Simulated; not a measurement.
# C2H9GeN: one molecule under many settings

Aim: run C2H9GeN under a spread of inputs, and see what each costs and gives.

Method: the settings change from run to run; program: unnamed code, Gaussian basis.

### Step 1. The molecule

The geometry comes from an earlier relaxation with PBE0-D4 in a triple-zeta def2 set; it is a stationary point, not always the lowest conformer.

13 atoms, charge 0, spin multiplicity 1.

Atoms are counted from 1 here; the program's logs count them from 0.

Bond lengths: C1–N2 1.443 Å, C1–H5 1.104 Å, C1–H6 1.097 Å, C1–H7 1.093 Å, N2–C3 1.443 Å, N2–Ge4 1.840 Å, C3–H8 1.097 Å, C3–H9 1.104 Å, C3–H10 1.093 Å, Ge4–H11 1.536 Å, Ge4–H12 1.536 Å, Ge4–H13 1.551 Å. Angles: N2–C1–H5 113.6°, N2–C1–H6 109.9°, N2–C1–H7 110.5°, H5–C1–H6 107.2°, H5–C1–H7 107.9°, H6–C1–H7 107.5°, C1–N2–C3 112.5°, C1–N2–Ge4 116.7°, C3–N2–Ge4 116.7°, N2–C3–H8 109.9°, N2–C3–H9 113.6°, N2–C3–H10 110.5°, H8–C3–H9 107.2°, H8–C3–H10 107.5°, H9–C3–H10 107.9°, N2–Ge4–H11 107.0°, N2–Ge4–H12 107.0°, N2–Ge4–H13 112.8° and more.

### Step 2. wPBEh/def2-TZVP

Options: atoms shaken by 0.15 Å, density fitting with def2-universal-jkfit, relativity set to none.

in.yaml reads:

```yaml
crystal:
  periodic: [false, false, false]
  atoms:
    - {symbol: C, position_ang: [-0.400937, 1.207393, -0.825494]}
    - {symbol: N, position_ang: [-0.281390, 0.191357, 0.077160]}
    - {symbol: C, position_ang: [0.888487, 0.364068, 0.884975]}
    - {symbol: Ge, position_ang: [-0.585332, -1.530878, -0.082097]}
    - {symbol: H, position_ang: [0.435490, 1.122359, -1.588900]}
    - {symbol: H, position_ang: [-0.540397, 1.907953, -0.480632]}
    - {symbol: H, position_ang: [-1.244380, 0.764199, -1.599059]}
    - {symbol: H, position_ang: [0.404762, 1.654082, 1.644599]}
    - {symbol: H, position_ang: [1.788356, 0.590473, 0.631407]}
    - {symbol: H, position_ang: [0.596164, -0.151140, 2.016965]}
    - {symbol: H, position_ang: [-2.027824, -1.612006, -0.705579]}
    - {symbol: H, position_ang: [-0.480765, -2.677390, 1.097301]}
    - {symbol: H, position_ang: [0.646420, -1.928828, -1.079126]}
basis:
  gaussian: {orbitals: def2-TZVP, fitting: {mean_field: def2-universal-jkfit}}
hamiltonian: {xc: {name: wPBEh}, pseudopotentials: {relativity: none}}
```

The run is started by

```sh
$ dft run in.yaml --threads 4 --pin off --events-out ev --progress --plain --max-ram 10444MiB
```

The log of the run:

```text
Functional definition: wPBEh
  name "wPBEh"
  cite "Heyd, Scuseria & Ernzerhof, J. Chem. Phys. 118, 8207 (2003) doi:10.1063/1.1564060"
  cite "Krukau, Vydrov, Izmaylov & Scuseria, J. Chem. Phys. 125, 224106 (2006) doi:10.1063/1.2404663"
  cite "Heyd & Scuseria, J. Chem. Phys. 120, 7274 (2004) doi:10.1063/1.1668634"
  cite "Ernzerhof & Perdew, J. Chem. Phys. 109, 3313 (1998) doi:10.1063/1.476928"
  cite "Perdew, Burke & Ernzerhof, Phys. Rev. Lett. 77, 3865 (1996) doi:10.1103/PhysRevLett.77.3865"
  parent pbe
  parameter a = 0.25
  parameter omega = 0.11/bohr
  exchange = wpbe_x - a*pbe_x_sr(omega) + a*exact_x_sr(omega)
  correlation = pbe_c
655 factors; integrals over basis functions are off by at most 7.5e-1 eV
655 factors; integrals over basis functions are off by at most 1.8e-7 eV
mean field evaluation 1: about -60198.9753 eV, gradient 7.5e1 eV
mean field evaluation 2: about -60161.9223 eV, gradient 1.4e2 eV
mean field evaluation 4: about -60211.1644 eV, gradient 1.2e1 eV
mean field evaluation 8: about -60211.4213 eV, gradient 2.2e-1 eV
mean field evaluation 16: about -60211.4214 eV, gradient 5.2e-5 eV
mean field -60211.42142808 eV, -2212.7289247147 hartree, gradient 5.2e-5 eV, S^2 0.000000; 0 other end points of the search recorded, 0 dependent functions left out
reference -60211.42147324 eV, -2212.7289263742 hartree; 30, 30 occupied and 165, 165 virtual orbitals, 655 factors
Total energy: -60211.42147324 eV, -2212.7289263742 hartree
```

Run time: 2.7 s. Hardware: 4 threads of Arm Neoverse V1, shared host; peak memory 0.54 GiB.

### Step 3. wPBEh/cc-pVTZ-DK

This run has unrestricted orbitals.

in.yaml reads:

```yaml
crystal:
  periodic: [false, false, false]
  atoms:
    - {symbol: C, position_ang: [-0.365172, 1.125600, -0.872481]}
    - {symbol: N, position_ang: [-0.269482, 0.183182, 0.216460]}
    - {symbol: C, position_ang: [0.799610, 0.502401, 1.132019]}
    - {symbol: Ge, position_ang: [-0.494917, -1.593566, -0.205027]}
    - {symbol: H, position_ang: [0.541521, 1.168256, -1.500051]}
    - {symbol: H, position_ang: [-0.534936, 2.135124, -0.478453]}
    - {symbol: H, position_ang: [-1.210776, 0.879349, -1.519475]}
    - {symbol: H, position_ang: [0.644830, 1.503932, 1.551773]}
    - {symbol: H, position_ang: [1.798653, 0.495620, 0.663381]}
    - {symbol: H, position_ang: [0.814312, -0.204125, 1.965618]}
    - {symbol: H, position_ang: [-1.803408, -1.704094, -1.002608]}
    - {symbol: H, position_ang: [-0.568164, -2.364779, 1.121758]}
    - {symbol: H, position_ang: [0.668429, -2.161700, -1.058212]}
basis:
  gaussian: {orbitals: cc-pVTZ-DK}
magnetization: {spin_polarized: true, initial_magnetization: 0}
hamiltonian: {xc: {name: wPBEh}}
```

The command is unchanged.

The log of the run, shortened:

```text
Functional definition: wPBEh
  name "wPBEh"
  cite "Heyd, Scuseria & Ernzerhof, J. Chem. Phys. 118, 8207 (2003) doi:10.1063/1.1564060"
  cite "Krukau, Vydrov, Izmaylov & Scuseria, J. Chem. Phys. 125, 224106 (2006) doi:10.1063/1.2404663"
  cite "Heyd & Scuseria, J. Chem. Phys. 120, 7274 (2004) doi:10.1063/1.1668634"
  cite "Ernzerhof & Perdew, J. Chem. Phys. 109, 3313 (1998) doi:10.1063/1.476928"
  cite "Perdew, Burke & Ernzerhof, Phys. Rev. Lett. 77, 3865 (1996) doi:10.1103/PhysRevLett.77.3865"
  parent pbe
[...]
1484 factors; their error is unknown
127 factors; integrals over basis functions are off by at most 4.1e-7 eV
[...]
mean field -60813.83682997 eV, -2234.8672824023 hartree, gradient 2.7e-5 eV, S^2 0.000000; 0 other end points of the search recorded, 0 dependent functions left out
reference -60813.83687551 eV, -2234.8672840759 hartree; 30, 30 occupied and 229, 229 virtual orbitals, 1484 factors
Total energy: -60813.83687551 eV, -2234.8672840759 hartree
Relativity: scalar
```

Wall time 8 s (4 threads of Arm Neoverse V1, shared host); peak memory 1 GiB.

⟨S²⟩ 0.000.

### Step 4. revPBE/aug-cc-pVDZ

Options: multiplicity 3, density fitting with def2-universal-jkfit, D3(BJ) with three-body dispersion.

Edit in.yaml of step 3 so:

```diff
@@ -17,4 +17,5 @@
 basis:
-  gaussian: {orbitals: cc-pVTZ-DK}
-magnetization: {spin_polarized: true, initial_magnetization: 0}
-hamiltonian: {xc: {name: wPBEh}}
+  gaussian: {orbitals: aug-cc-pVDZ, fitting: {mean_field: def2-universal-jkfit}}
+magnetization: {spin_polarized: true, initial_magnetization: 2}
+hamiltonian: {xc: {name: revPBE}, dispersion: d3bjatm}
+output: {forces: true}
```

Launched as before.

The log of the run, shortened:

```text
Functional definition: revPBE
  name "revPBE"
  cite "Zhang & Yang, Phys. Rev. Lett. 80, 890 (1998) doi:10.1103/PhysRevLett.80.890"
  cite "Perdew, Burke & Ernzerhof, Phys. Rev. Lett. 77, 3865 (1996) doi:10.1103/PhysRevLett.77.3865"
[...]
655 factors; integrals over basis functions are off by at most 3.4e-1 eV
[...]
mean field -60217.82235914 eV, -2212.9641545923 hartree, gradient 1.4e-5 eV, S^2 2.003626; 8 other end points of the search recorded, 0 dependent functions left out
[...]
reference -60217.82244440 eV, -2212.9641577256 hartree; 31, 29 occupied and 155, 157 virtual orbitals, 655 factors
Total energy: -60218.47570895 eV, -2212.9881647552 hartree
Atom 0 at    -0.365172     1.125600    -0.872481 Å, force    -1.216844     0.658580    -0.092140 eV/Å
Atom 1 at    -0.269482     0.183182     0.216460 Å, force     2.126637     2.354252    -0.503748 eV/Å
[...]
Atom 3 at    -0.494917    -1.593566    -0.205027 Å, force    -0.904695    -3.897342    -0.685876 eV/Å
Atom 4 at     0.541521     1.168256    -1.500051 Å, force     0.543982    -0.284345     0.062899 eV/Å
Atom 5 at    -0.534936     2.135124    -0.478453 Å, force     0.099516     0.422416     0.279636 eV/Å
Atom 6 at    -1.210776     0.879349    -1.519475 Å, force    -0.381679    -0.322388    -0.292613 eV/Å
Atom 7 at     0.644830     1.503932     1.551773 Å, force    -0.067477     0.511809    -0.007813 eV/Å
Atom 8 at     1.798653     0.495620     0.663381 Å, force     0.165271    -0.081798    -0.588851 eV/Å
Atom 9 at     0.814312    -0.204125     1.965618 Å, force    -0.046079    -0.502005     0.284893 eV/Å
Atom 10 at    -1.803408    -1.704094    -1.002608 Å, force    -0.194594     0.366707    -0.140323 eV/Å
Atom 11 at    -0.568164    -2.364779     1.121758 Å, force     0.103260     0.207363     0.371871 eV/Å
Atom 12 at     0.668429    -2.161700    -1.058212 Å, force     0.176252     0.343422     0.004316 eV/Å
Dipole moment:    -0.022932     0.178932     0.068960 e Å
```

Wall time 12 s (4 threads of Arm Neoverse V1, shared host); peak memory 0.43 GiB.

Largest force 4.059 eV/Å, dipole 0.93 D, ⟨S²⟩ 2.004.

### Step 5. PBE-QIDH/def2-SVP

Set apart from the defaults: density fitting with cc-pVTZ-jkfit.

Edit in.yaml of step 4 so:

```diff
@@ -17,5 +17,3 @@
 basis:
-  gaussian: {orbitals: aug-cc-pVDZ, fitting: {mean_field: def2-universal-jkfit}}
-magnetization: {spin_polarized: true, initial_magnetization: 2}
-hamiltonian: {xc: {name: revPBE}, dispersion: d3bjatm}
-output: {forces: true}
+  gaussian: {orbitals: def2-SVP, fitting: {mean_field: cc-pVTZ-jkfit}}
+hamiltonian: {xc: {name: PBE-QIDH}}
```

Same command.

The log of the run, shortened:

```text
Functional definition: PBE-QIDH
  name "PBE-QIDH"
  cite "Brémond, Sancho-García, Pérez-Jiménez & Adamo, J. Chem. Phys. 141, 031101 (2014) doi:10.1063/1.4890314"
  cite "Perdew, Burke & Ernzerhof, Phys. Rev. Lett. 77, 3865 (1996) doi:10.1103/PhysRevLett.77.3865"
[...]
714 factors; integrals over basis functions are off by at most 1.2e-1 eV
[...]
mean field -60189.41892590 eV, -2211.9203476733 hartree, gradient 1.5e-6 eV, S^2 0.000000; 0 other end points of the search recorded, 0 dependent functions left out
12 core orbitals not correlated: weight in the atoms' cores, before any rotation towards them, 1.000 or more for the frozen orbitals, at most 0.000 for the correlated occupied ones
reference -60189.41893792 eV, -2211.9203481151 hartree; 18, 18 occupied and 89, 89 virtual orbitals, 714 factors
second order -21.52440189 eV of doubles, -0.00000000 eV of singles
Total energy: -60196.59373855 eV, -2212.1840171750 hartree
```

Wall time 1.7 s (4 threads of Arm Neoverse V1, shared host).

### Step 6. PBE0/cc-pVTZ-DK

This run has a grid of angular degree 47, a point charge of 2.00 e beside it, D3(BJ) with three-body dispersion.

Edit in.yaml of step 5 so:

```diff
@@ -17,3 +17,4 @@
 basis:
-  gaussian: {orbitals: def2-SVP, fitting: {mean_field: cc-pVTZ-jkfit}}
-hamiltonian: {xc: {name: PBE-QIDH}}
+  gaussian: {orbitals: cc-pVTZ-DK, final_grid: {core_spheres: 20, valence_spheres: 16, degree: 47}, point_charges: [{charge: 2.00, position_ang: [5.741, 0.564, 0.699]}]}
+hamiltonian: {xc: {name: PBE0}, dispersion: d3bjatm}
+output: {forces: true}
```

Same command.

The log of the run, shortened:

```text
Functional definition: PBE0
  name "PBE0"
  cite "Adamo & Barone, J. Chem. Phys. 110, 6158 (1999) doi:10.1063/1.478522"
  cite "Perdew, Burke & Ernzerhof, Phys. Rev. Lett. 77, 3865 (1996) doi:10.1103/PhysRevLett.77.3865"
  parent pbe
[...]
1484 factors; their error is unknown
[...]
mean field -60813.66158978 eV, -2234.8608424441 hartree, gradient 4.3e-5 eV, S^2 0.000000; 0 other end points of the search recorded, 0 dependent functions left out
[...]
reference -60813.66162448 eV, -2234.8608437192 hartree; 30, 30 occupied and 229, 229 virtual orbitals, 1484 factors
Total energy: -60813.88727628 eV, -2234.8691362701 hartree
Relativity: scalar
Atom 0 at    -0.365172     1.125600    -0.872481 Å, force    -0.160642     0.160627     0.064460 eV/Å
Atom 1 at    -0.269482     0.183182     0.216460 Å, force     0.758473     0.175733     0.280121 eV/Å
[...]
Atom 3 at    -0.494917    -1.593566    -0.205027 Å, force    -0.550723    -0.505395    -0.065181 eV/Å
Atom 4 at     0.541521     1.168256    -1.500051 Å, force     0.054682    -0.053182    -0.045224 eV/Å
Atom 5 at    -0.534936     2.135124    -0.478453 Å, force    -0.018771    -0.053754    -0.038554 eV/Å
Atom 6 at    -1.210776     0.879349    -1.519475 Å, force     0.081603     0.019521     0.046309 eV/Å
Atom 7 at     0.644830     1.503932     1.551773 Å, force     0.078425    -0.016804    -0.048806 eV/Å
Atom 8 at     1.798653     0.495620     0.663381 Å, force     0.722088     0.002596    -0.315759 eV/Å
Atom 9 at     0.814312    -0.204125     1.965618 Å, force     0.002060    -0.005773    -0.025004 eV/Å
Atom 10 at    -1.803408    -1.704094    -1.002608 Å, force     0.266697     0.063261     0.121670 eV/Å
Atom 11 at    -0.568164    -2.364779     1.121758 Å, force     0.093358     0.146914    -0.128441 eV/Å
Atom 12 at     0.668429    -2.161700    -1.058212 Å, force     0.063128     0.154495     0.073620 eV/Å
Dipole moment:    -0.486050    -0.049002    -0.097686 e Å
```

Run time: 8 s. Hardware: 4 threads of Arm Neoverse V1, shared host; peak memory 0.85 GiB.

Largest force 1.154 eV/Å, dipole 2.39 D.

### Step 7. BHLYP/aug-cc-pVDZ

This run has charge +1, multiplicity 2, coordinates scaled by 0.92, high accuracy, the search for lower states set to off.

in.yaml reads:

```yaml
crystal:
  periodic: [false, false, false]
  atoms:
    - {symbol: C, position_ang: [-0.335958, 1.035552, -0.802683]}
    - {symbol: N, position_ang: [-0.247924, 0.168527, 0.199143]}
    - {symbol: C, position_ang: [0.735641, 0.462209, 1.041458]}
    - {symbol: Ge, position_ang: [-0.455323, -1.466081, -0.188625]}
    - {symbol: H, position_ang: [0.498199, 1.074795, -1.380047]}
    - {symbol: H, position_ang: [-0.492141, 1.964314, -0.440177]}
    - {symbol: H, position_ang: [-1.113914, 0.809001, -1.397917]}
    - {symbol: H, position_ang: [0.593244, 1.383618, 1.427631]}
    - {symbol: H, position_ang: [1.654761, 0.455970, 0.610311]}
    - {symbol: H, position_ang: [0.749167, -0.187795, 1.808369]}
    - {symbol: H, position_ang: [-1.659135, -1.567767, -0.922399]}
    - {symbol: H, position_ang: [-0.522711, -2.175596, 1.032017]}
    - {symbol: H, position_ang: [0.614955, -1.988764, -0.973555]}
basis:
  gaussian: {orbitals: aug-cc-pVDZ}
total_charge: 1
magnetization: {spin_polarized: true, initial_magnetization: 1}
hamiltonian: {xc: {name: BHLYP}}
accuracy: high
scf: {lower_state_search: off}
output: {forces: true}
```

The command is unchanged.

The log of the run, shortened:

```text
Functional definition: BHLYP
  name "BHLYP"
  cite "Becke, J. Chem. Phys. 98, 1372 (1993) doi:10.1063/1.464304"
  cite "Becke, Phys. Rev. A 38, 3098 (1988) doi:10.1103/PhysRevA.38.3098"
  cite "Lee, Yang & Parr, Phys. Rev. B 37, 785 (1988) doi:10.1103/PhysRevB.37.785"
[...]
3666 factors; integrals over basis functions are off by at most 4.6e-9 eV
[...]
mean field -60214.50406768 eV, -2212.8422096303 hartree, gradient 6.3e-8 eV, S^2 0.757012; 0 other end points of the search recorded, 0 dependent functions left out
[...]
reference -60214.50411722 eV, -2212.8422114510 hartree; 30, 29 occupied and 156, 157 virtual orbitals, 3666 factors
Total energy: -60214.50411722 eV, -2212.8422114510 hartree
Atom 0 at    -0.335958     1.035552    -0.802683 Å, force    -1.828983     1.458388    -1.237915 eV/Å
[...]
Atom 5 at    -0.492141     1.964314    -0.440177 Å, force    -0.384836     3.613026     1.197206 eV/Å
Atom 6 at    -1.113914     0.809001    -1.397917 Å, force    -2.867955    -0.720280    -2.479123 eV/Å
Atom 7 at     0.593244     1.383618     1.427631 Å, force    -0.263452     3.548224     1.405817 eV/Å
Atom 8 at     1.654761     0.455970     0.610311 Å, force     3.110211    -0.003379    -1.807581 eV/Å
Atom 9 at     0.749167    -0.187795     1.808369 Å, force     0.309539    -2.420406     2.989360 eV/Å
Atom 10 at    -1.659135    -1.567767    -0.922399 Å, force    -2.213817    -0.002938    -1.354251 eV/Å
Atom 11 at    -0.522711    -2.175596     1.032017 Å, force    -0.073597    -1.147686     2.326472 eV/Å
Atom 12 at     0.614955    -1.988764    -0.973555 Å, force     2.047743    -0.222567    -1.259950 eV/Å
Dipole moment:     0.277638     0.682706     0.050937 e Å
Checks for a lower state left out: stability, starts, cluster_reference, orbital_swaps, neighbouring_geometries, increment
```

It took 19 s on 4 threads of Arm Neoverse V1, shared host; peak memory 1.2 GiB.

Largest force 6.543 eV/Å, ⟨S²⟩ 0.757.

### Step 8. wB97X/cc-pVTZ-DK

Set apart from the defaults: atoms shaken by 0.15 Å, the search for lower states set to light.

in.yaml reads:

```yaml
crystal:
  periodic: [false, false, false]
  atoms:
    - {symbol: C, position_ang: [-0.064477, 0.983705, -1.206192]}
    - {symbol: N, position_ang: [-0.444217, 0.317341, 0.066786]}
    - {symbol: C, position_ang: [1.004547, 0.612841, 1.327342]}
    - {symbol: Ge, position_ang: [-0.348681, -1.729570, -0.161334]}
    - {symbol: H, position_ang: [0.584837, 1.129204, -1.598320]}
    - {symbol: H, position_ang: [-0.506467, 2.195770, -0.249974]}
    - {symbol: H, position_ang: [-1.267847, 0.848149, -1.367686]}
    - {symbol: H, position_ang: [0.494172, 1.503371, 1.597493]}
    - {symbol: H, position_ang: [1.966649, 0.459532, 0.561533]}
    - {symbol: H, position_ang: [1.098729, -0.217631, 1.949362]}
    - {symbol: H, position_ang: [-2.008418, -1.653070, -1.353099]}
    - {symbol: H, position_ang: [-0.394578, -2.186672, 1.230702]}
    - {symbol: H, position_ang: [0.623950, -2.000258, -0.838216]}
basis:
  gaussian: {orbitals: cc-pVTZ-DK}
hamiltonian: {xc: {name: wB97X}}
scf: {lower_state_search: light}
output: {forces: true}
```

Same command.

The log of the run, shortened:

```text
Functional definition: wB97X
  name "wB97X"
  cite "Chai & Head-Gordon, J. Chem. Phys. 128, 084106 (2008) doi:10.1063/1.2834918"
  cite "Becke, J. Chem. Phys. 107, 8554 (1997) doi:10.1063/1.475007"
[...]
  # The coefficients of nought are those of the uniform gas.
[...]
      + exact_x_lr(omega)
[...]
      + integral(e_c_pw_opposite_spin*poly(b97_u_opposite, 1, cos1, cos2, cos3, cos4))
1451 factors; their error is unknown
365 factors; integrals over basis functions are off by at most 1.5e-5 eV
[...]
mean field -60813.02846844 eV, -2234.8375756639 hartree, gradient 7.5e-5 eV, S^2 0.000000; 0 other end points of the search recorded, 0 dependent functions left out
[...]
reference -60813.02843039 eV, -2234.8375742658 hartree; 30, 30 occupied and 229, 229 virtual orbitals, 1451 factors
Total energy: -60813.02843039 eV, -2234.8375742658 hartree
Relativity: scalar
[...]
Atom 3 at    -0.348681    -1.729570    -0.161334 Å, force   -11.198097     6.279534     3.565897 eV/Å
Atom 4 at     0.584837     1.129204    -1.598320 Å, force    24.756940     4.710915   -15.111547 eV/Å
Atom 5 at    -0.506467     2.195770    -0.249974 Å, force     1.806193    -1.441221    -3.717456 eV/Å
Atom 6 at    -1.267847     0.848149    -1.367686 Å, force     3.265844     0.805982    -2.264975 eV/Å
Atom 7 at     0.494172     1.503371     1.597493 Å, force     0.820375     0.960016     0.634837 eV/Å
Atom 8 at     1.966649     0.459532     0.561533 Å, force    -2.498384     1.586148     2.216426 eV/Å
Atom 9 at     1.098729    -0.217631     1.949362 Å, force    -0.465515    -0.942482     1.615211 eV/Å
Atom 10 at    -2.008418    -1.653070    -1.353099 Å, force     2.500230    -0.681644     1.923880 eV/Å
Atom 11 at    -0.394578    -2.186672     1.230702 Å, force    -0.381707    -0.768356     0.784307 eV/Å
Atom 12 at     0.623950    -2.000258    -0.838216 Å, force     8.735668    -2.873087    -6.171197 eV/Å
Dipole moment:     0.463818    -0.320663     0.093762 e Å
```

Run time: 12 s. Hardware: 4 threads of Arm Neoverse V1, shared host; peak memory 0.99 GiB.

Largest force 38.490 eV/Å, dipole 2.75 D.

[end of part 1 of 2]
